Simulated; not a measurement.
# GaP: further runs on the relaxed cell, part 2 of 2

This session takes GaP and sets out to compute bands, density of states and charges, locate the band edges and the effective masses and compare with the cell as listed.

DFT PBE, scalar-relativistic, plane waves, PAW. The steps go on from the part before.

### Step 4. Eigenvalues a small step from each edge

Input file input.yaml:

```yaml
crystal:
  lattice:
    - [3.8811135191, 0.0, 0.0]
    - [-1.9405567596, 3.3611429025, 0.0]
    - [0.0, 0.0, 6.3936757193]
  atoms:
    - { symbol: Ga, position: [0.6666666667, 0.3333333333, 0.4999501929] }
    - { symbol: Ga, position: [0.3333333333, 0.6666666667, -4.98071e-05] }
    - { symbol: P, position: [0.6666666667, 0.3333333333, 0.8740498071] }
    - { symbol: P, position: [0.3333333333, 0.6666666667, 0.3740498071] }
basis:
  ecutwfc: 420
kpoints:
  mp_grid: { grid: [9, 9, 4] }
hamiltonian:
  xc: pbe
scf:
  occupations: { method: gaussian, width: 0.02 }
output:
  forces: false
  stress: false
  eigenvalues: true
  eigenstates:
    kpoints:
      - [0.0, 0.0, 0.0]
      - [0.012353968, -0.006176984, 0.0]
      - [-0.012353968, 0.006176984, 0.0]
      - [0.0, 0.01069885, 0.0]
      - [0.0, -0.01069885, 0.0]
      - [0.0, 0.0, 0.020351702]
      - [0.0, 0.0, -0.020351702]
      - [0.008735575, 0.003197442, 0.0]
      - [-0.008735575, -0.003197442, 0.0]
      - [0.008735575, -0.004367787, 0.014390826]
      - [-0.008735575, 0.004367787, -0.014390826]
      - [0.0, 0.007565229, 0.014390826]
      - [0.0, -0.007565229, -0.014390826]
      - [0.007132567, 0.002610701, 0.011750061]
      - [-0.007132567, -0.002610701, -0.011750061]
      - [0.0, 0.0, 0.0]
      - [0.012353968, -0.006176984, 0.0]
      - [-0.012353968, 0.006176984, 0.0]
      - [0.0, 0.01069885, 0.0]
      - [0.0, -0.01069885, 0.0]
      - [0.0, 0.0, 0.020351702]
      - [0.0, 0.0, -0.020351702]
      - [0.008735575, 0.003197442, 0.0]
      - [-0.008735575, -0.003197442, 0.0]
      - [0.008735575, -0.004367787, 0.014390826]
      - [-0.008735575, 0.004367787, -0.014390826]
      - [0.0, 0.007565229, 0.014390826]
      - [0.0, -0.007565229, -0.014390826]
      - [0.007132567, 0.002610701, 0.011750061]
      - [-0.007132567, -0.002610701, -0.011750061]
    e_range: [-2.786331, 2.786331]
checkpoint:
  read: start.run
  write: ck
  compress: false
  write_wavefunctions: false
  write_every: 100000
```

Run with:

```sh
> dft run input.yaml --threads 1 --pin off --max-ram 2560MiB --backend cpu --events-out ev --progress --plain --runs-dir out
```

The log of the run:

```text
Warning: checkpoint.read: basis.xc_grid differs: saved 2, current 1 (points along each axis for each point of the dense box; where the key is left out runs that use forces, runs that use the stress, dielectric runs by a finite field, finite-displacement phonons, runs of phonons.displacement_patterns under a GGA or a meta-GGA, phonons by method: dfpt, dielectric runs by the response, runs on support functions, runs on PAW files under a meta-GGA or a hybrid on one, runs at kind: all_electron or under a hybrid on a GGA, runs under a text's formulas of a gradient, and runs on PAW files that evaluate rPW86 or Becke's exchange or LYP's correlation can take a finer level, which can go by the root key accuracy; a number is taken as typed: the saved number, typed, holds this deck to the state's level, where the deck is accepted there); the SCF iterates at this deck's level from the saved density; a trajectory continued from that state goes on on another energy surface; basis.xc_grid: 2, typed and accepted, keeps it on the saved one
Warning: RAYON_NUM_THREADS=1 ignored (pool sized by the plan → 1); use --threads N
Engine: dft, aarch64-unknown-linux-gnu
Pseudopotentials: kind: paw
Pseudopotential: Ga, paw, valence charge 13, recommended cutoff 420 eV (normal), Ga.paw
Pseudopotential: P, paw, valence charge 5, recommended cutoff 420 eV (normal), P.paw
Functional definition: PBE
  parameter kappa = 0.804
  parameter beta = 0.06672455060314922
  exchange = pbe_x(kappa = kappa, mu = beta*pi^2/3)
  correlation = pbe_c(beta = beta)
Crystal: 4 atoms, lattice volume = 83.405 Å³
Basis set: ecut = 420 eV, 1665 PW (Γ)
Bands: 22, of which v1, the nominal top of the filled ones, is band 18 counted from 1 (17 counted from 0)
Symmetry: 12 space group operations
Space group: P63mc (ITA 186), of the structure as read, at distance tolerance 4.4e-5 Å
k-points: 36 of 324 (time reversal used)
Non-local potential: Ga, projectors of the file, l = 0: 2, l = 1: 2, l = 2: 3, l = 3: 1
Non-local potential: P, projectors of the file, l = 0: 2, l = 1: 2, l = 2: 2
PAW form: soft (Blöchl's): semilocal exchange-correlation on the pseudo side does not see the compensation charge
PAW one-centre angular grid: Ga, 590 points (default); XC on 64 Gauss nodes
PAW one-centre angular grid: P, 110 points (default); XC on 64 Gauss nodes
Initial density: read from a saved state, or passed on in memory by an earlier SCF of this step, an earlier step, the calling program or the single point that the run made first
Initial wavefunctions: pseudopotential atomic-orbital guess
Functional: x = pbe(κ = 0.804, μ = 0.2195149727645171), c = pbe(β = 0.06672455060314922)
iter 1 solved again at ethr=6.18e-7 eV; its pass at ethr=3.10e-3 eV (dr2=2.22e-4 eV) is discarded
SCF iter   1: F=—  HF=-9079.081542 eV  |F-HF|=—  |Δ(HF+E_count)|=         —  Δρ=4.97e-6  dr2=1.11e-8  ethr=6.18e-7  ⟨swp⟩=3.6  Hψ=6242  notcnv=0
eigensolver tolerance schedule: the retry pair's looser diagonalisation over-reported the residual by 19998.67 of it (diagonalisation noise at an unbounded share of the residual, at the tolerance the schedule requests for it); recorded, not acted on — ethr = c·dr2/N_el stays at c = 1.0e-1
preconditioner: auto → Resta (q_TF=auto, 2.372 Å⁻¹)  ε∞=4.1  [insulator: Δε(μ)=1.286 eV  Ē_g=13.803 eV  σ=0.020 eV  W_gap=1.00  n_scr=22 (ndim 8)  ℏωp=24.4 eV  f_vac=0.024  D(μ)=0.00/eV (n_scr^D=0)  ε∞_Penn≈4.1]
SCF iter   2: F=—  HF=-9079.081545 eV  |F-HF|=—  |Δ(HF+E_count)|=   2.34e-6  Δρ=1.06e-6  dr2=8.73e-10  ethr=3.09e-11  ⟨swp⟩=6.6  Hψ=3204  notcnv=0
SCF iter   3: F=-9079.081545 eV  HF=-9079.081545 eV  |F-HF|=9.68e-10  |Δ(HF+E_count)|=  7.22e-10  Δρ=8.74e-7  dr2=5.71e-10  ethr=2.43e-12  ⟨swp⟩=1.0  Hψ=2330  notcnv=0
SCF 1 converged in 3 iterations: F = -9079.081545 eV  dr2 = 5.71e-10
NSCF: frozen V_eff on 30 k-points
SCF converged after 3 iterations
Free energy (F): -9079.081545 eV
Harris-Foulkes:  -9079.081545 eV  (|F-HF|=9.68e-10)
Internal energy: -9079.081545 eV  (E = F + TS)
E sigma→0 (E₀):  -9079.081545 eV
Fermi energy:    7.450390 eV
--- Per-component energies (eV) ---
  E_band       = -127.397645
  E_kinetic    = 370.824952
  E_local      = -4445.674271  (includes V_loc(G=0)·N_el)
  E_nonlocal   = 917.745768
  E_hartree    = 2052.727800
  E_xc         = -260.612358
  E_vxc        = -236.814675  (∫ρ·V_xc dr)
  E_paw        = -5117.234006  (= ΣΔE_a)
  E_vpaw       = -838.933869  (= ΣTr[D̂ρ^β])
  E_aug_tail   = -0.000209  (compensation charges beyond the density's cutoff)
  E_ewald      = -2596.859220
  E_smearing   = -0.000000  (= −TS)
  E_closure    = 0.000000  (closes the sum)
  Σ components = -9079.081545   (vs F -9079.081545, Δ=0.00e0)
--- Band table (eV; the first three rows and the last of 36) ---
  k-point 0: bands = ["-7.8469", "-7.7734", "-7.7694", "-7.7694", "-7.7563", "-7.7563", "-7.6916", "-7.6916", "-7.6733", "-7.6733", "-5.5680", "-3.6088", "0.2366", "5.6130", "5.6130", "6.6411", "6.8071", "6.8071", "8.0934", "8.4088", "10.4726", "10.4726"]
  k-point 1: bands = ["-7.8367", "-7.7848", "-7.7679", "-7.7679", "-7.7586", "-7.7586", "-7.6885", "-7.6885", "-7.6756", "-7.6756", "-5.3753", "-4.0677", "1.0558", "5.0246", "5.7547", "5.7547", "6.5867", "6.5867", "8.2920", "9.3262", "10.6801", "10.6801"]
  k-point 2: bands = ["-7.8113", "-7.8113", "-7.7637", "-7.7637", "-7.7637", "-7.7637", "-7.6817", "-7.6817", "-7.6817", "-7.6817", "-4.8280", "-4.8280", "2.8645", "2.8645", "6.1337", "6.1337", "6.1337", "6.1337", "8.8494", "8.8494", "11.2224", "11.2224"]
  k-point 35: bands = ["-7.8582", "-7.8582", "-7.7378", "-7.7378", "-7.7343", "-7.7343", "-7.6859", "-7.6859", "-7.6842", "-7.6842", "-2.9079", "-2.9079", "0.2550", "0.2550", "3.0066", "3.0066", "5.1353", "5.1353", "9.2534", "9.2534", "11.6441", "11.6441"]
```

Run time: 9.5 s. Hardware: 1 thread of Arm Neoverse V2, shared host; peak memory 0.31 GiB.

The search puts the valence top at k = (0.000, 0.000, 0.000) and the conduction bottom at (0.000, 0.000, 0.000), 1.29 eV apart.

Effective masses from the curvature, by central differences over 0.02 1/Å, in electron masses along Cartesian directions (n/a: flat, of the wrong sign, or not an extremum):

| carrier | band | x | y | z | [110] | [101] | [011] | [111] |
| --- | --- | --- | --- | --- | --- | --- | --- | --- |
| hole | 18 | 0.98 | 0.98 | 0.94 | 0.98 | 0.96 | 0.96 | 0.96 |
| hole | 17 | 0.10 | 0.10 | 0.94 | 0.10 | 0.18 | 0.18 | 0.14 |
| electron | 19 | 0.13 | 0.13 | 1.17 | 0.13 | 0.23 | 0.23 | 0.18 |

Spin-orbit coupling is left out. With atoms this heavy it splits and remixes the bands at the edges, so these masses, of holes above all, would change.

### Step 5. Back to the database's cell

Input file input.yaml:

```yaml
crystal:
  lattice:
    - [3.8417188846, 0.0, 0.0]
    - [-1.9208594423, 3.3270261483, 0.0]
    - [0.0, 0.0, 6.33293273]
  atoms:
    - { symbol: Ga, position: [0.66666667, 0.33333333, 0.50005449] }
    - { symbol: Ga, position: [0.33333333, 0.66666667, 5.449e-05] }
    - { symbol: P, position: [0.66666667, 0.33333333, 0.87394551] }
    - { symbol: P, position: [0.33333333, 0.66666667, 0.37394551] }
basis:
  ecutwfc: 420
kpoints:
  mp_grid: { grid: [9, 9, 4] }
hamiltonian:
  xc: pbe
scf:
  occupations: { method: gaussian, width: 0.02 }
output:
  forces: true
  stress: true
  eigenvalues: true
  populations: true
  write_density: true
  write_potential: true
  elf: true
  volumetric_format: npy
```

Run with:

```sh
> dft run input.yaml --threads 1 --pin off --max-ram 2560MiB --backend cpu --events-out ev --progress --plain --runs-dir out
```

The log of the run (excerpt; [...] marks lines left out):

```text
Warning: RAYON_NUM_THREADS=1 ignored (pool sized by the plan → 1); use --threads N
[...]
[... 4 set-up lines as earlier in the session ...]
[...]
Crystal: 4 atoms, lattice volume = 80.944 Å³
Basis set: ecut = 420 eV, 1581 PW (Γ), exchange–correlation on 54×54×90 points (8 copies of the dense FFT grid, shifted against one another)
Bands: 22, of which v1, the nominal top of the filled ones, is band 18 counted from 1 (17 counted from 0)
[... 1 set-up line as earlier in the session ...]
Space group: P63mc (ITA 186), of the structure as read, at distance tolerance 4.3e-5 Å
k-points: 36 of 324 (time reversal used)
[...]
SCF iter   7: F=-9079.062583 eV  HF=-9079.062583 eV  |F-HF|=4.77e-9  |Δ(HF+E_count)|=   6.40e-8  Δρ=1.51e-6  dr2=2.13e-9  ethr=2.78e-10  ⟨swp⟩=10.5  Hψ=5795  notcnv=0
[...]
SCF converged after 7 iterations
Free energy (F): -9079.062583 eV
[...]
E sigma→0 (E₀):  -9079.062583 eV
Fermi energy:    7.870817 eV
[...]
--- Forces (eV/Å), atoms counted from 1 ---
  atom   1  Ga     0.00000000     0.00000000     0.00289993
  atom   2  Ga    -0.00000000    -0.00000000     0.00289993
  atom   3  P      0.00000000     0.00000000    -0.00289950
  atom   4  P      0.00000000    -0.00000000    -0.00289950
[...]
--- Stress (GPa, compression-positive) ---
        2.505365       0.000000       0.000000
        0.000000       2.505365       0.000000
        0.000000      -0.000000       2.479730
  P = ⅓ Tr σ = 2.4968 GPa (24.968 kbar)
--- Band table (eV; the first three rows and the last of 36) ---
[... band rows left out ...]
[...]
--- Löwdin populations: 4 sites ---
  site symbol       q [e]
     0     Ga     12.9423
     1     Ga     12.9423
     2      P      5.0059
     3      P      5.0059
  spilling = 0.002877 (of n_electrons = 36.000000)
```

Run time: 8.1 s. Hardware: 1 thread of Arm Neoverse V2, shared host; peak memory 0.33 GiB.

Site by site:

| atom | Löwdin electrons |
| --- | --- |
| Ga1 | 12.94 |
| Ga2 | 12.94 |
| P3 | 5.01 |
| P4 | 5.01 |

Density in a lattice plane of the grid's cell (edges 3.84 and 6.33 Å, at 0.333 of the third edge), which holds Ga and P.

Values in e/Å³, 12 rows by 8 columns:
```
 0.30  0.19  0.20  0.40  0.74  0.31  0.47  0.65
 0.22  0.11  0.12  0.31  0.65  0.31  0.43  0.56
 0.11  0.05  0.06  0.16  0.45  0.75  0.69  0.33
 0.08  0.04  0.04  0.11  0.29  0.51  0.45  0.21
 0.12  0.07  0.08  0.17  0.59  3.45  2.11  0.38
 0.25  0.19  0.19  0.30  1.54 34.68 16.65  0.77
 0.30  0.30  0.30  0.32  0.63  3.43  2.09  0.46
 0.22  0.26  0.25  0.21  0.19  0.24  0.22  0.19
 0.11  0.15  0.14  0.10  0.07  0.05  0.05  0.07
 0.08  0.10  0.10  0.07  0.05  0.05  0.04  0.05
 0.12  0.14  0.13  0.12  0.13  0.15  0.15  0.13
 0.24  0.22  0.22  0.28  0.44  0.55  0.54  0.38
```
Columns run along the first of these edges and rows up along the second, over one cell in 8 and 12 even steps from the bottom left corner. Atoms in the plane (fractional): Ga at (0.67, 0.50), P at (0.67, 0.87).

ELF in the same plane.

Values, 12 rows by 8 columns:
```
0.68 0.29 0.37 0.78 0.80 0.08 0.21 0.85
0.61 0.22 0.30 0.71 0.69 0.09 0.16 0.76
0.34 0.07 0.11 0.50 0.80 0.90 0.88 0.73
0.16 0.04 0.05 0.26 0.51 0.55 0.55 0.45
0.25 0.19 0.20 0.25 0.25 0.13 0.16 0.24
0.49 0.56 0.56 0.38 0.16 0.13 0.01 0.24
0.68 0.69 0.71 0.57 0.26 0.13 0.16 0.31
0.61 0.62 0.63 0.55 0.31 0.23 0.23 0.39
0.34 0.49 0.46 0.28 0.12 0.08 0.08 0.15
0.16 0.28 0.25 0.12 0.05 0.04 0.04 0.06
0.25 0.22 0.22 0.28 0.38 0.42 0.42 0.34
0.48 0.24 0.28 0.62 0.80 0.71 0.74 0.78
```
Columns run along the first of these edges and rows up along the second, over one cell in 8 and 12 even steps from the bottom left corner. Atoms in the plane (fractional): Ga at (0.67, 0.50), P at (0.67, 0.87).

Both are smooth fields of the valence electrons: close to the nuclei they are not physical.

The highest ELF values outside the cores: 0.91 on the P–Ga line, 0.9 Å from P.

### Step 6. Atoms relaxed in the listed cell

input.yaml, as its differences from that of step 5:

```diff
@@ -22,6 +22,5 @@
   eigenvalues: true
-  populations: true
-  write_density: true
-  write_potential: true
-  elf: true
-  volumetric_format: npy
+relax:
+  adjacent_minimum: "off"
+  f_tol: 0.01
+  max_steps: 40
```

Run with:

```sh
> dft run input.yaml --threads 1 --pin off --max-ram 2560MiB --backend cpu --events-out ev --progress --plain --runs-dir out
```

The log of the run (excerpt; [...] marks lines left out):

```text
Warning: output.stress: scf.convergence.dr2_threshold = 1e-7 eV (the SCF's general default) is looser than the 4e-10 eV advised for a printed stress (1e-10 eV for each atom of the cell: 4). What an SCF threshold leaves in a stress goes as its square root, and in the free energy as the [...]
Warning: RAYON_NUM_THREADS=1 ignored (pool sized by the plan → 1); use --threads N
[...]
[... 4 set-up lines as earlier in the session ...]
[...]
Crystal: 4 atoms, lattice volume = 80.944 Å³
Basis set: ecut = 420 eV, 1581 PW (Γ), exchange–correlation on 54×54×90 points (8 copies of the dense FFT grid, shifted against one another)
Bands: 22, of which v1, the nominal top of the filled ones, is band 18 counted from 1 (17 counted from 0)
[... 2 set-up lines as earlier in the session ...]
[...]
SCF converged after 2 iterations
Free energy (F): -9079.062583 eV
[...]
E sigma→0 (E₀):  -9079.062583 eV
Fermi energy:    7.870923 eV
[...]
--- Forces (eV/Å), atoms counted from 1 ---
  atom   1  Ga     0.00000000     0.00000000     0.00289348
  atom   2  Ga     0.00000000    -0.00000000     0.00289348
  atom   3  P     -0.00000000     0.00000000    -0.00290237
  atom   4  P     -0.00000000    -0.00000000    -0.00290237
[...]
--- Stress (GPa, compression-positive) ---
        2.505234       0.000000       0.000000
        0.000000       2.505234       0.000000
        0.000000       0.000000       2.479677
  P = ⅓ Tr σ = 2.4967 GPa (24.967 kbar)
--- Band table (eV; the first three rows and the last of 36) ---
[... band rows left out ...]
[...]
--- Relaxed structure (2 steps of the walk, 2 accepted, 0 SCFs on fresh bases) ---
  F+E_penalty+E_count = -9079.06258255 eV   max|allowed force component| = 2.898e-3 eV/Å
  atoms:
    - { symbol: Ga, position: [0.6666666666666666, 0.3333333333333333, 0.50005449] }
    - { symbol: Ga, position: [0.3333333333333333, 0.6666666666666666, 5.449e-5] }
    - { symbol: P, position: [0.6666666666666666, 0.3333333333333333, 0.8739455100000001] }
    - { symbol: P, position: [0.3333333333333333, 0.6666666666666666, 0.37394551] }
```

Wall time 11 s (1 thread of Arm Neoverse V2, shared host); peak memory 0.33 GiB.

The steps of the relaxation:

```
step  E - E(step 1) (eV/cell)  largest force component (eV/Å)
   1                   0.0000                          0.0029
   2                   0.0000                          0.0029
```

Step 1 is the start.

### Step 7. What came out

This closing draws on all 2 parts.

| quantity | value |
| --- | --- |
| gap | 1.29 eV, direct on the path |
| Bader charges | Ga +0.85, P -0.85 e |
| gap over the zone | 1.29 eV, direct |
| valence top, conduction bottom (fractional k) | (0.000, 0.000, 0.000), (0.000, 0.000, 0.000) |
| hole masses | 0.10 to 0.98 m0 along the directions sampled |
| electron masses | 0.13 to 1.17 m0 along the directions sampled |
| listed cell | 4.7 meV/atom above the relaxed cell, 2.5 GPa, gap 1.37 eV |
| listed cell, atoms relaxed | 4.7 meV/atom above the relaxed cell, 2.5 GPa, gap 1.37 eV |

**Reading.** It has a gap of 1.29 eV, with the valence top at Γ and the conduction bottom at Γ on the path. Of the projected weight, the top eV of the valence band is P 3p (80 %), and the lowest eV of the conduction band Ga 4p (32 %) and Ga 4s (28 %). The charge transfer is moderate (0.8 e by Bader), and the ELF peak of 0.91 on the P–Ga line shows directed, polar covalent bonding. Electron masses come out at 0.13 to 1.17 and hole masses at 0.10 to 0.98 m0. These cover the sampled directions only. Held at the listed cell, the crystal is under 2.5 GPa and lies 4.7 meV/atom higher.
